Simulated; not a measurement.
# ZnSe (Stilleite): band edges up the ladder

The task, for ZnSe (Stilleite): read the levels at named points of the zone under several functionals.

Program: an electronic-structure code. Level of theory: DFT PBE, scalar-relativistic, plane waves, PAW. These are calculated values, not measurements.

That is the level of the relaxation; later steps name their own.

1 further run of the same task is left out (set aside as unsound or not needed).

**Measured values to compare with.**

From “Alloy Disordering Effects on the Thermal Conductivity and Energy Gap Temperature Dependence of Cd1−xZnxSe Ternary Crystals Grown by the Bridgman Method”, 2023, pmc:10253836, for a bulk crystal of ZnSe at 300 K: band gap 2.695 ± 0.003 eV (an exciton energy, a little under the gap).

The runs below are set against these values where they give the same quantity.

## Step 1: The structure to begin with

It takes space group F-43m (No. 216, cubic). The conventional cell has a = 5.732 Å, b = 5.732 Å, c = 5.732 Å, α = 90.00°, β = 90.00°, γ = 90.00°. Zn (site symmetry -43m) is surrounded by 4 Se at 2.48 Å. Around Se (site symmetry -43m) lie 4 Zn at 2.48 Å.

As a file:

```
Zn Se
1.0
     0.00000    2.86592    2.86592
     2.86592    0.00000    2.86592
     2.86592    2.86592    0.00000
Zn Se
1 1
Direct
  0.00000 0.00000 0.00000
  0.25000 0.25000 0.25000
```

This cell was relaxed beforehand with the same method: volume 23.54 Å³/atom, gap on the mesh 1.15 eV.

## Step 2: Band edges over the whole zone

Input file input.yaml:

```yaml
crystal:
  lattice:
    - [0.0, 2.8659201916, 2.8659201916]
    - [2.8659201916, 0.0, 2.8659201916]
    - [2.8659201916, 2.8659201916, 0.0]
  atoms:
    - { symbol: Zn, position: [0.0, 0.0, 0.0] }
    - { symbol: Se, position: [0.25, 0.25, 0.25] }
basis:
  ecutwfc: 420
kpoints:
  mp_grid: { grid: [8, 8, 8] }
  band_path: { path: [VBM, CBM], npoints: 2 }
hamiltonian:
  xc: pbe
scf:
  occupations: { method: gaussian, width: 0.02 }
output:
  forces: true
  stress: true
  eigenvalues: true
```

On the command line:

```bash
dft run input.yaml --threads 1 --pin off --max-ram 2560MiB --backend cpu --events-out ev --progress --plain --runs-dir out
```

The log of the run:

```text
Warning: RAYON_NUM_THREADS=1 ignored (pool sized by the plan → 1); use --threads N
Engine: dft, x86_64-unknown-linux-gnu
Pseudopotentials: kind: paw
Pseudopotential: Zn, paw, valence charge 12, recommended cutoff 420 eV (normal), Zn.paw
Pseudopotential: Se, paw, valence charge 16, recommended cutoff 420 eV (normal), Se.paw
Functional definition: PBE
  parameter kappa = 0.804
  parameter beta = 0.06672455060314922
  exchange = pbe_x(kappa = kappa, mu = beta*pi^2/3)
  correlation = pbe_c(beta = beta)
Crystal: 2 atoms, lattice volume = 47.078 Å³
Basis set: ecut = 420 eV, 941 PW (Γ), exchange–correlation on 60×60×60 points (8 copies of the dense FFT grid, shifted against one another)
Bands: 18, of which v1, the nominal top of the filled ones, is band 14 counted from 1 (13 counted from 0)
Symmetry: 24 space group operations
Space group: F-43m (ITA 216), of the structure as read, at distance tolerance 3.6e-5 Å
k-points: 29 of 512 (time reversal used)
Non-local potential: Zn, projectors of the file, l = 0: 2, l = 1: 2, l = 2: 3, l = 3: 1
Non-local potential: Se, projectors of the file, l = 0: 2, l = 1: 2, l = 2: 3, l = 3: 1
PAW form: soft (Blöchl's): semilocal exchange-correlation on the pseudo side does not see the compensation charge
PAW one-centre angular grid: Zn, 590 points (default); XC on 64 Gauss nodes
PAW one-centre angular grid: Se, 590 points (default); XC on 64 Gauss nodes
Initial density: superposition of atomic densities (neutral atoms: chi_scale 0, normalization atom), corrected by the library's trained network
Initial wavefunctions: pseudopotential atomic-orbital guess
Functional: x = pbe(κ = 0.804, μ = 0.2195149727645171), c = pbe(β = 0.06672455060314922)
SCF iter   1: F=—  HF=-8789.536568 eV  |F-HF|=—  |Δ(HF+E_count)|=         —  Δρ=7.92e-4  dr2=4.92e-4  ethr=1.77e-3  ⟨swp⟩=6.1  Hψ=2657  notcnv=0
preconditioner: auto → none  [insulator: Δε(μ)=1.147 eV  Ē_g=11.755 eV  σ=0.020 eV  W_gap=1.00  n_scr=14 (ndim 8)  ℏωp=23.0 eV  f_vac=0.132  D(μ)=0.00/eV (n_scr^D=0)  ε∞_Penn≈4.8]
SCF iter   2: F=—  HF=-8789.536331 eV  |F-HF|=—  |Δ(HF+E_count)|=   2.36e-4  Δρ=4.00e-4  dr2=3.93e-5  ethr=1.76e-6  ⟨swp⟩=2.1  Hψ=1053  notcnv=0
SCF iter   3: F=—  HF=-8789.536352 eV  |F-HF|=—  |Δ(HF+E_count)|=   2.10e-5  Δρ=1.84e-4  dr2=1.06e-5  ethr=1.40e-7  ⟨swp⟩=2.0  Hψ=754  notcnv=0
SCF iter   4: F=—  HF=-8789.536355 eV  |F-HF|=—  |Δ(HF+E_count)|=   2.56e-6  Δρ=7.73e-5  dr2=1.26e-6  ethr=3.80e-8  ⟨swp⟩=2.0  Hψ=754  notcnv=0
iter 5 did not close the SCF: its close was put off for the readings that it lacked (scf_convergence_deferred on its scf_iter line)
SCF iter   5: F=-8789.536360 eV  HF=-8789.536360 eV  |F-HF|=7.49e-8  |Δ(HF+E_count)|=   4.99e-6  Δρ=8.33e-6  dr2=2.89e-8  ethr=4.49e-9  ⟨swp⟩=2.0  Hψ=783  notcnv=0
SCF iter   6: F=-8789.536360 eV  HF=-8789.536360 eV  |F-HF|=2.03e-9  |Δ(HF+E_count)|=   9.14e-8  Δρ=2.80e-6  dr2=2.82e-9  ethr=1.03e-10  ⟨swp⟩=2.9  Hψ=1914  notcnv=0
SCF 1 converged in 6 iterations: F = -8789.536360 eV  dr2 = 2.82e-9
NSCF: frozen V_eff on 16 k-points
NSCF: frozen V_eff on 16 k-points
NSCF: frozen V_eff on 7 k-points
NSCF: frozen V_eff on 2 k-points
NSCF: frozen V_eff on 2 k-points
NSCF: frozen V_eff on 2 k-points
NSCF: frozen V_eff on 2 k-points
NSCF: frozen V_eff on 2 k-points
NSCF: frozen V_eff on 2 k-points
NSCF: frozen V_eff on 3 k-points
SCF converged after 6 iterations
Free energy (F): -8789.536360 eV
Harris-Foulkes:  -8789.536360 eV  (|F-HF|=2.03e-9)
Internal energy: -8789.536360 eV  (E = F + TS)
E sigma→0 (E₀):  -8789.536360 eV
Fermi energy:    6.900763 eV
--- Per-component energies (eV) ---
  E_band       = -391.604939
  E_kinetic    = 249.347159
  E_local      = -4441.556842  (includes V_loc(G=0)·N_el)
  E_nonlocal   = 18.688232
  E_hartree    = 2055.233910
  E_xc         = -241.034957
  E_vxc        = -149.662829  (∫ρ·V_xc dr)
  E_paw        = -3739.765419  (= ΣΔE_a)
  E_vpaw       = -178.885162  (= ΣTr[D̂ρ^β])
  E_aug_tail   = -0.000935  (compensation charges beyond the density's cutoff)
  E_ewald      = -2690.447507
  E_smearing   = -0.000000  (= −TS)
  E_closure    = 0.000000  (closes the sum)
  Σ components = -8789.536360   (vs F -8789.536360, Δ=0.00e0)
--- Forces (eV/Å), atoms counted from 1 ---
  atom   1  Zn     0.00000000     0.00000000     0.00000000
  atom   2  Se    -0.00000000     0.00000000     0.00000000
  max |Σ_I F_I| component: 1.67e-16 eV/Å
--- Stress (GPa, compression-positive) ---
        0.029930      -0.000000       0.000000
        0.000000       0.029930       0.000000
        0.000000       0.000000       0.029930
  P = ⅓ Tr σ = 0.0299 GPa (0.299 kbar)
--- Band table (eV; the first three rows and the last of 29) ---
  k-point 0: bands = ["-40.4594", "-40.4594", "-40.4594", "-40.4556", "-40.4556", "-6.7274", "-0.0999", "-0.0999", "-0.0999", "0.2410", "0.2410", "6.3233", "6.3233", "6.3233", "7.4778", "12.1425", "12.1425", "12.1425"]
  k-point 1: bands = ["-40.4594", "-40.4594", "-40.4594", "-40.4556", "-40.4556", "-6.6332", "-0.0911", "-0.0853", "-0.0853", "0.2398", "0.2398", "5.0278", "6.1808", "6.1808", "8.4726", "12.0587", "12.3849", "12.3849"]
  k-point 2: bands = ["-40.4594", "-40.4594", "-40.4594", "-40.4556", "-40.4556", "-6.3896", "-0.0530", "-0.0530", "-0.0329", "0.2413", "0.2413", "3.3642", "5.8746", "5.8746", "8.9823", "12.7525", "12.7525", "12.7936"]
  k-point 28: bands = ["-40.4594", "-40.4593", "-40.4591", "-40.4556", "-40.4555", "-5.7425", "0.0150", "0.0901", "0.2134", "0.2151", "0.5148", "1.8029", "3.6992", "3.8168", "11.7189", "11.8068", "13.2172", "14.0397"]
```

Wall time 2.2 s (1 thread of Intel Xeon 6975P-C (Granite Rapids), shared host); peak memory 0.35 GiB.

## Step 3: The run at PBE

input.yaml, as its differences from that of step 2:

```diff
@@ -12,3 +12,11 @@
   mp_grid: { grid: [8, 8, 8] }
-  band_path: { path: [VBM, CBM], npoints: 2 }
+  band_path:
+    path:
+      - [0.0, 0.0, 0.0]
+      - [-0.5, -0.5, 0.0]
+      - [-0.375, -0.375, 0.25]
+      - [-0.375, 0.0, 0.375]
+      - [0.0, 0.0, 0.5]
+      - [-0.5, -0.25, 0.25]
+    npoints: 1
 hamiltonian:
@@ -17,2 +25,3 @@
   occupations: { method: gaussian, width: 0.02 }
+  n_extra_bands: 4
 output:
```

On the command line:

```bash
dft run input.yaml --threads 1 --pin off --max-ram 2560MiB --backend cpu --events-out ev --progress --plain --runs-dir out
```

The log of the run:

```text
Warning: RAYON_NUM_THREADS=1 ignored (pool sized by the plan → 1); use --threads N
scf.n_extra_bands = 4 over 14 filled bands (N_el = 28.0): the run solves 18 bands
[... 9 set-up lines as earlier in the session ...]
Crystal: 2 atoms, lattice volume = 47.078 Å³
Basis set: ecut = 420 eV, 941 PW (Γ), exchange–correlation on 60×60×60 points (8 copies of the dense FFT grid, shifted against one another)
Bands: 18, of which v1, the nominal top of the filled ones, is band 14 counted from 1 (13 counted from 0)
[... 2 set-up lines as earlier in the session ...]
k-points: 29 of 512 (time reversal used)
[... 8 set-up lines as earlier in the session ...]
SCF iter   1: F=—  HF=-8789.536568 eV  |F-HF|=—  |Δ(HF+E_count)|=         —  Δρ=7.92e-4  dr2=4.92e-4  ethr=1.77e-3  ⟨swp⟩=6.1  Hψ=2657  notcnv=0
preconditioner: auto → none  [insulator: Δε(μ)=1.147 eV  Ē_g=11.755 eV  σ=0.020 eV  W_gap=1.00  n_scr=14 (ndim 8)  ℏωp=23.0 eV  f_vac=0.132  D(μ)=0.00/eV (n_scr^D=0)  ε∞_Penn≈4.8]
SCF iter   2: F=—  HF=-8789.536331 eV  |F-HF|=—  |Δ(HF+E_count)|=   2.36e-4  Δρ=4.00e-4  dr2=3.93e-5  ethr=1.76e-6  ⟨swp⟩=2.1  Hψ=1053  notcnv=0
SCF iter   3: F=—  HF=-8789.536352 eV  |F-HF|=—  |Δ(HF+E_count)|=   2.10e-5  Δρ=1.84e-4  dr2=1.06e-5  ethr=1.40e-7  ⟨swp⟩=2.0  Hψ=754  notcnv=0
SCF iter   4: F=—  HF=-8789.536355 eV  |F-HF|=—  |Δ(HF+E_count)|=   2.56e-6  Δρ=7.73e-5  dr2=1.26e-6  ethr=3.80e-8  ⟨swp⟩=2.0  Hψ=754  notcnv=0
iter 5 did not close the SCF: its close was put off for the readings that it lacked (scf_convergence_deferred on its scf_iter line)
SCF iter   5: F=-8789.536360 eV  HF=-8789.536360 eV  |F-HF|=7.49e-8  |Δ(HF+E_count)|=   4.99e-6  Δρ=8.33e-6  dr2=2.89e-8  ethr=4.49e-9  ⟨swp⟩=2.0  Hψ=783  notcnv=0
SCF iter   6: F=-8789.536360 eV  HF=-8789.536360 eV  |F-HF|=2.03e-9  |Δ(HF+E_count)|=   9.14e-8  Δρ=2.80e-6  dr2=2.82e-9  ethr=1.03e-10  ⟨swp⟩=2.9  Hψ=1914  notcnv=0
SCF 1 converged in 6 iterations: F = -8789.536360 eV  dr2 = 2.82e-9
NSCF: frozen V_eff on 6 k-points
SCF converged after 6 iterations
Free energy (F): -8789.536360 eV
Harris-Foulkes:  -8789.536360 eV  (|F-HF|=2.03e-9)
Internal energy: -8789.536360 eV  (E = F + TS)
E sigma→0 (E₀):  -8789.536360 eV
Fermi energy:    6.900763 eV
--- Per-component energies (eV) ---
  E_band       = -391.604939
  E_kinetic    = 249.347159
  E_local      = -4441.556842  (includes V_loc(G=0)·N_el)
  E_nonlocal   = 18.688232
  E_hartree    = 2055.233910
  E_xc         = -241.034957
  E_vxc        = -149.662829  (∫ρ·V_xc dr)
  E_paw        = -3739.765419  (= ΣΔE_a)
  E_vpaw       = -178.885162  (= ΣTr[D̂ρ^β])
  E_aug_tail   = -0.000935  (compensation charges beyond the density's cutoff)
  E_ewald      = -2690.447507
  E_smearing   = -0.000000  (= −TS)
  E_closure    = 0.000000  (closes the sum)
  Σ components = -8789.536360   (vs F -8789.536360, Δ=0.00e0)
--- Forces (eV/Å), atoms counted from 1 ---
  atom   1  Zn     0.00000000     0.00000000     0.00000000
  atom   2  Se    -0.00000000     0.00000000     0.00000000
  max |Σ_I F_I| component: 1.67e-16 eV/Å
--- Stress (GPa, compression-positive) ---
        0.029930      -0.000000       0.000000
        0.000000       0.029930       0.000000
        0.000000       0.000000       0.029930
  P = ⅓ Tr σ = 0.0299 GPa (0.299 kbar)
--- Band table (eV; the first three rows and the last of 29) ---
  k-point 0: bands = ["-40.4594", "-40.4594", "-40.4594", "-40.4556", "-40.4556", "-6.7274", "-0.0999", "-0.0999", "-0.0999", "0.2410", "0.2410", "6.3233", "6.3233", "6.3233", "7.4778", "12.1425", "12.1425", "12.1425"]
  k-point 1: bands = ["-40.4594", "-40.4594", "-40.4594", "-40.4556", "-40.4556", "-6.6332", "-0.0911", "-0.0853", "-0.0853", "0.2398", "0.2398", "5.0278", "6.1808", "6.1808", "8.4726", "12.0587", "12.3849", "12.3849"]
  k-point 2: bands = ["-40.4594", "-40.4594", "-40.4594", "-40.4556", "-40.4556", "-6.3896", "-0.0530", "-0.0530", "-0.0329", "0.2413", "0.2413", "3.3642", "5.8746", "5.8746", "8.9823", "12.7525", "12.7525", "12.7936"]
  k-point 28: bands = ["-40.4594", "-40.4593", "-40.4591", "-40.4556", "-40.4555", "-5.7425", "0.0150", "0.0901", "0.2134", "0.2151", "0.5148", "1.8029", "3.6992", "3.8168", "11.7189", "11.8068", "13.2172", "14.0397"]
```

It took 1.4 s on 1 thread of Intel Xeon 6975P-C (Granite Rapids), shared host; peak memory 0.35 GiB.

Levels at named points, in eV from the top of the last band filled by count:

```tsv
point	band 12	band 13	band 14	band 15	band 16	band 17
Γ	0.00	0.00	0.00	1.15	5.82	5.82
X	-4.60	-2.07	-2.07	3.06	3.46	10.49
U	-4.55	-2.92	-1.69	3.61	5.52	8.94
K	-4.55	-2.92	-1.69	3.61	5.52	8.94
L	-5.01	-0.82	-0.82	2.49	6.39	6.39
W	-4.52	-2.62	-2.51	5.40	5.48	6.89
```

## Step 4: Levels with r2SCAN

input.yaml, as its differences from that of step 3:

```diff
@@ -9,3 +9,3 @@
 basis:
-  ecutwfc: 420
+  ecutwfc: 500
 kpoints:
@@ -22,3 +22,3 @@
 hamiltonian:
-  xc: pbe
+  xc: r2scan
 scf:
```

On the command line:

```bash
dft run input.yaml --threads 1 --pin off --max-ram 2560MiB --backend cpu --events-out ev --progress --plain --runs-dir out
```

The log of the run:

```text
Warning: RAYON_NUM_THREADS=1 ignored (pool sized by the plan → 1); use --threads N
scf.n_extra_bands = 4 over 14 filled bands (N_el = 28.0): the run solves 18 bands
[... 2 set-up lines as earlier in the session ...]
Pseudopotential: Zn, paw, valence charge 12, recommended cutoff 500 eV (meta_gga), Zn.paw
Pseudopotential: Se, paw, valence charge 16, recommended cutoff 500 eV (meta_gga), Se.paw
Functional definition: r2SCAN
  parameter k0 = 0.174
  parameter k1 = 0.065
  parameter a1 = 4.9479
  exchange = r2scan_x(k0 = k0, k1 = k1, a1 = a1)
  correlation = r2scan_c
Crystal: 2 atoms, lattice volume = 47.078 Å³
Basis set: ecut = 500 eV, 1243 PW (Γ), exchange–correlation on 120×120×120 points (64 copies of the dense FFT grid, shifted against one another)
Bands: 18, of which v1, the nominal top of the filled ones, is band 14 counted from 1 (13 counted from 0)
[... 2 set-up lines as earlier in the session ...]
k-points: 29 of 512 (time reversal used)
[... 3 set-up lines as earlier in the session ...]
PAW frozen core: Zn, regenerated for the run's functional (the file was generated under x = pbe(κ = 0.804, μ = 0.2195149727645171), c = pbe(β = 0.06672455060314922))
PAW frozen core: Se, regenerated for the run's functional (the file was generated under x = pbe(κ = 0.804, μ = 0.2195149727645171), c = pbe(β = 0.06672455060314922))
PAW one-centre angular grid: Zn, 590 points (default); XC on 261 of its mesh's 2673 points in the sphere
PAW one-centre angular grid: Se, 590 points (default); XC on 160 Gauss nodes
[... 2 set-up lines as earlier in the session ...]
Functional: x = r2scan, c = r2scan; τ floored in thin density (d = 2e-4 eV/Å³)
SCF iter   1: F=—  HF=-8805.492603 eV  |F-HF|=—  |Δ(HF+E_count)|=         —  Δρ=1.39e-2  dr2=4.19e-2  dr2_τ=5.06e-3  ethr=1.77e-3  ⟨swp⟩=5.9  Hψ=2831  notcnv=0
preconditioner: auto → none  [insulator: Δε(μ)=1.716 eV  Ē_g=12.565 eV  σ=0.020 eV  W_gap=1.00  n_scr=14 (ndim 8)  ℏωp=23.0 eV  f_vac=0.130  D(μ)=0.00/eV (n_scr^D=0)  ε∞_Penn≈4.3]
SCF iter   2: F=—  HF=-8805.490788 eV  |F-HF|=—  |Δ(HF+E_count)|=   1.81e-3  Δρ=3.02e-3  dr2=5.14e-3  dr2_τ=1.91e-4  ethr=1.49e-4  ⟨swp⟩=2.4  Hψ=1130  notcnv=0
SCF iter   3: F=—  HF=-8805.487435 eV  |F-HF|=—  |Δ(HF+E_count)|=   3.35e-3  Δρ=2.67e-3  dr2=1.41e-3  dr2_τ=1.23e-5  ethr=1.84e-5  ⟨swp⟩=2.0  Hψ=871  notcnv=0
SCF iter   4: F=—  HF=-8805.487612 eV  |F-HF|=—  |Δ(HF+E_count)|=   1.77e-4  Δρ=5.66e-4  dr2=9.63e-5  dr2_τ=4.47e-6  ethr=5.04e-6  ⟨swp⟩=2.8  Hψ=1047  notcnv=0
SCF iter   5: F=—  HF=-8805.487599 eV  |F-HF|=—  |Δ(HF+E_count)|=   1.26e-5  Δρ=3.74e-5  dr2=3.38e-7  dr2_τ=1.78e-8  ethr=3.44e-7  ⟨swp⟩=2.0  Hψ=928  notcnv=0
SCF iter   6: F=—  HF=-8805.487599 eV  |F-HF|=—  |Δ(HF+E_count)|=   6.24e-8  Δρ=2.71e-5  dr2=2.69e-7  dr2_τ=3.10e-9  ethr=3.57e-10  ⟨swp⟩=6.3  Hψ=2589  notcnv=0
SCF iter   7: F=-8805.487599 eV  HF=-8805.487599 eV  |F-HF|=2.88e-9  |Δ(HF+E_count)|=   1.74e-8  Δρ=5.28e-6  dr2=7.75e-9  dr2_τ=7.67e-11  ethr=3.57e-10  ⟨swp⟩=3.1  Hψ=1983  notcnv=0
SCF 1 converged in 7 iterations: F = -8805.487599 eV  dr2 = 7.75e-9
NSCF: frozen V_eff on 6 k-points
SCF converged after 7 iterations
Free energy (F): -8805.487599 eV
Harris-Foulkes:  -8805.487599 eV  (|F-HF|=2.88e-9)
Internal energy: -8805.487599 eV  (E = F + TS)
E sigma→0 (E₀):  -8805.487599 eV
Fermi energy:    6.869555 eV
--- Per-component energies (eV) ---
  E_band       = -409.902591
  E_kinetic    = 248.711685
  E_local      = -4448.479838  (includes V_loc(G=0)·N_el)
  E_nonlocal   = 23.310549
  E_hartree    = 2061.013708
  E_xc         = -221.689032
  E_vxc        = -158.532029  (∫ρ·V_xc dr)
  E_paw        = -3775.959508  (= ΣΔE_a)
  E_vpaw       = -204.985562  (= ΣTr[D̂ρ^β])
  E_aug_tail   = -0.000266  (compensation charges beyond the density's cutoff)
  E_vtau       = 8.049749  (kinetic-family band-sum trace: ∫τ·v_τ [+ j·A + Jᵃ·Aᵃ] dr)
  E_ewald      = -2690.447507
  E_core_change = -1.947389  (= ΣΔE_core)
  E_smearing   = -0.000000  (= −TS)
  E_closure    = -0.000000  (closes the sum)
  Σ components = -8805.487599   (vs F -8805.487599, Δ=0.00e0)
--- Forces (eV/Å), atoms counted from 1 ---
  atom   1  Zn     0.00000000    -0.00000000     0.00000000
  atom   2  Se    -0.00000000     0.00000000    -0.00000000
  max |Σ_I F_I| component: 1.30e-16 eV/Å
--- Stress (GPa, compression-positive) ---
       -2.113633       0.000000      -0.000000
       -0.000000      -2.113633       0.000000
       -0.000000       0.000000      -2.113633
  P = ⅓ Tr σ = -2.1136 GPa (-21.136 kbar)
--- Band table (eV; the first three rows and the last of 29) ---
  k-point 0: bands = ["-41.4932", "-41.4932", "-41.4932", "-41.4878", "-41.4878", "-7.4820", "-0.5682", "-0.5682", "-0.5682", "-0.1996", "-0.1996", "6.0096", "6.0096", "6.0096", "7.7293", "12.3399", "12.3399", "12.3399"]
  k-point 1: bands = ["-41.4932", "-41.4932", "-41.4932", "-41.4878", "-41.4878", "-7.3843", "-0.5571", "-0.5528", "-0.5528", "-0.2007", "-0.2007", "4.7826", "5.8657", "5.8657", "8.6562", "12.2426", "12.5893", "12.5893"]
  k-point 2: bands = ["-41.4931", "-41.4931", "-41.4931", "-41.4878", "-41.4878", "-7.1315", "-0.5186", "-0.5186", "-0.4921", "-0.1992", "-0.1992", "3.0648", "5.5547", "5.5547", "9.1833", "12.9573", "12.9573", "12.9927"]
  k-point 28: bands = ["-41.4931", "-41.4930", "-41.4928", "-41.4878", "-41.4877", "-6.4597", "-0.4417", "-0.3648", "-0.2307", "-0.2259", "0.0781", "1.4671", "3.3276", "3.4622", "11.8393", "11.9225", "13.5222", "14.2220"]
```

Wall time 3.9 s (1 thread of Intel Xeon 6975P-C (Granite Rapids), shared host); peak memory 0.47 GiB.

Levels at named points, in eV from the top of the last band filled by count:

```tsv
point	band 12	band 13	band 14	band 15	band 16	band 17
Γ	0.00	0.00	0.00	1.72	6.33	6.33
X	-4.64	-2.11	-2.11	3.41	3.87	11.23
U	-4.58	-2.98	-1.73	4.01	5.97	9.53
K	-4.58	-2.98	-1.73	4.01	5.97	9.53
L	-5.08	-0.83	-0.83	2.99	6.88	6.88
W	-4.54	-2.68	-2.55	5.83	5.91	7.51
```

(Continued in part 2 of 2.)
